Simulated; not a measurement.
Molecular dynamics of Na₂PSe₃

Input:

```yaml
crystal:
  lattice:
    - [5.967036, -6.706035, 0.0]
    - [5.967036, 6.706035, 0.0]
    - [0.0, 0.0, 8.101878]
  atoms:
    - { symbol: Na, position: [0.7221923, 0.7778077, 0.25] }
    - { symbol: Na, position: [0.7778077, 0.7221923, 0.75] }
    - { symbol: Na, position: [0.1847244, 0.8152756, 0.1564794] }
    - { symbol: Na, position: [0.8152756, 0.1847244, 0.8435206] }
    - { symbol: Na, position: [0.2221923, 0.2778077, 0.25] }
    - { symbol: Na, position: [0.6847244, 0.3152756, 0.3435206] }
    - { symbol: Na, position: [0.3152756, 0.6847244, 0.6564794] }
    - { symbol: Na, position: [0.2778077, 0.2221923, 0.75] }
    - { symbol: P, position: [0.9218042, 0.0781958, 0.4462079] }
    - { symbol: P, position: [0.4218042, 0.5781958, 0.0537921] }
    - { symbol: P, position: [0.0781958, 0.9218042, 0.5537921] }
    - { symbol: P, position: [0.5781958, 0.4218042, 0.9462079] }
    - { symbol: Se, position: [0.9994451, 0.3069421, 0.5333825] }
    - { symbol: Se, position: [0.6930579, 0.0005548, 0.5333825] }
    - { symbol: Se, position: [0.946766, 0.053234, 0.1763995] }
    - { symbol: Se, position: [0.1930579, 0.5005548, 0.9666175] }
    - { symbol: Se, position: [0.4994451, 0.8069421, 0.9666175] }
    - { symbol: Se, position: [0.3069421, 0.9994451, 0.4666175] }
    - { symbol: Se, position: [0.553234, 0.446766, 0.6763995] }
    - { symbol: Se, position: [0.446766, 0.553234, 0.3236005] }
    - { symbol: Se, position: [0.8069421, 0.4994451, 0.0333825] }
    - { symbol: Se, position: [0.5005548, 0.1930579, 0.0333825] }
    - { symbol: Se, position: [0.0005548, 0.6930579, 0.4666175] }
    - { symbol: Se, position: [0.053234, 0.946766, 0.8236005] }
basis:
  ecutwfc: 420.0
kpoints:
  mp_grid: { grid: [1, 1, 2] }
hamiltonian:
  xc: pbe
scf:
  occupations: { method: fermi_dirac, width: 0.05 }
  lower_state_search: "off"
md:
  timestep: 3.0
  n_steps: 250
  ensemble: nvt_langevin
  temperature: 900.0
  initial_velocities: maxwell_boltzmann
  seed: 935820
  friction: 0.05
```

Command:

```bash
$ dft run input.yaml --threads 2 --pin off --max-ram 5120MiB --backend cpu --events-out ev --progress --plain --runs-dir out
```

It starts from an unrelaxed structure (largest force component 0.40 eV/Å).

Output, in part (step lines):

```
md step     0: t =     0.00 fs  T =   862.5 K  F+E_penalty+E_count = -80561.37780317 eV  E_kin = 2.675682 eV  (9 SCF iters)
md step     1: t =     3.00 fs  T =   771.7 K  F+E_penalty+E_count = -80561.37441283 eV  E_kin = 2.394003 eV  (8 SCF iters)
md step     2: t =     6.00 fs  T =   755.4 K  F+E_penalty+E_count = -80561.33634096 eV  E_kin = 2.343541 eV  (8 SCF iters)
md step     3: t =     9.00 fs  T =   802.7 K  F+E_penalty+E_count = -80561.26706888 eV  E_kin = 2.490313 eV  (8 SCF iters)
md step     4: t =    12.00 fs  T =   781.8 K  F+E_penalty+E_count = -80561.16756772 eV  E_kin = 2.425305 eV  (8 SCF iters)
md step     5: t =    15.00 fs  T =   788.5 K  F+E_penalty+E_count = -80561.04680796 eV  E_kin = 2.446198 eV  (7 SCF iters)
md step     6: t =    18.00 fs  T =   844.7 K  F+E_penalty+E_count = -80560.91068482 eV  E_kin = 2.620565 eV  (7 SCF iters)
md step     7: t =    21.00 fs  T =   747.2 K  F+E_penalty+E_count = -80560.77218568 eV  E_kin = 2.318002 eV  (7 SCF iters)
[... lines left out ...]
md step   250: t =   750.00 fs  T =   847.0 K  F+E_penalty+E_count = -80558.53034235 eV  E_kin = 2.627591 eV  (8 SCF iters)
```

The steps, from the saved trajectory:

```csv
time (fs),T (K),potential energy less start (eV)
0,862,0.000
24,644,0.730
48,937,1.201
72,952,1.361
96,796,1.547
120,1023,1.803
144,715,1.792
168,950,2.661
192,1195,2.638
216,861,2.206
240,1062,1.927
264,749,2.021
288,817,2.113
312,943,2.090
336,1163,2.173
360,803,3.270
384,1278,2.091
408,1083,2.308
432,959,2.598
456,723,2.521
480,993,2.755
504,754,2.762
528,953,2.521
552,1028,2.613
576,759,2.690
600,928,2.489
624,993,3.209
648,743,2.873
672,713,2.851
696,1131,3.067
720,921,3.138
744,953,2.731
```

All steps were run. A run of 0.75 ps of so small a system gives no equilibrium averages. Limits of this set-up: coarse k mesh.

Mean squared displacements from the first frame to the last, about the centre of mass: Na 0.70 Å², P 0.05 Å², Se 0.16 Å².

Last frame:

```xyz
24
Lattice="5.9670 -6.7060 0.0000 5.9670 6.7060 0.0000 0.0000 0.0000 8.1019" Properties=species:S:1:pos:R:3
Na 9.077 -0.080 2.130
Na 9.280 -0.618 6.437
Na 5.694 4.203 1.743
Na 7.280 -4.593 6.963
Na 2.743 0.463 1.842
Na 5.056 -3.183 2.042
Na 5.856 2.984 6.020
Na 3.398 -0.278 5.752
P 5.831 -5.734 3.720
P 6.251 0.960 0.514
P 5.986 5.641 4.333
P 6.253 -1.043 7.608
Se 7.816 -4.722 3.976
Se 4.315 -4.730 4.665
Se 5.739 -5.974 1.280
Se 4.107 2.001 8.359
Se 8.007 2.044 7.776
Se 7.818 4.389 3.740
Se 6.515 -0.791 5.414
Se 6.385 0.566 2.728
Se 8.158 -2.250 0.385
Se 4.495 -2.247 -0.327
Se 4.057 4.605 4.176
Se 6.500 6.014 6.643
```

The run took 23 min on 2 threads of Intel(R) Xeon(R) Platinum 8259CL CPU @ 2.50GHz (Skylake/Cascade Lake) (shared host), peak memory 1.5 GiB.
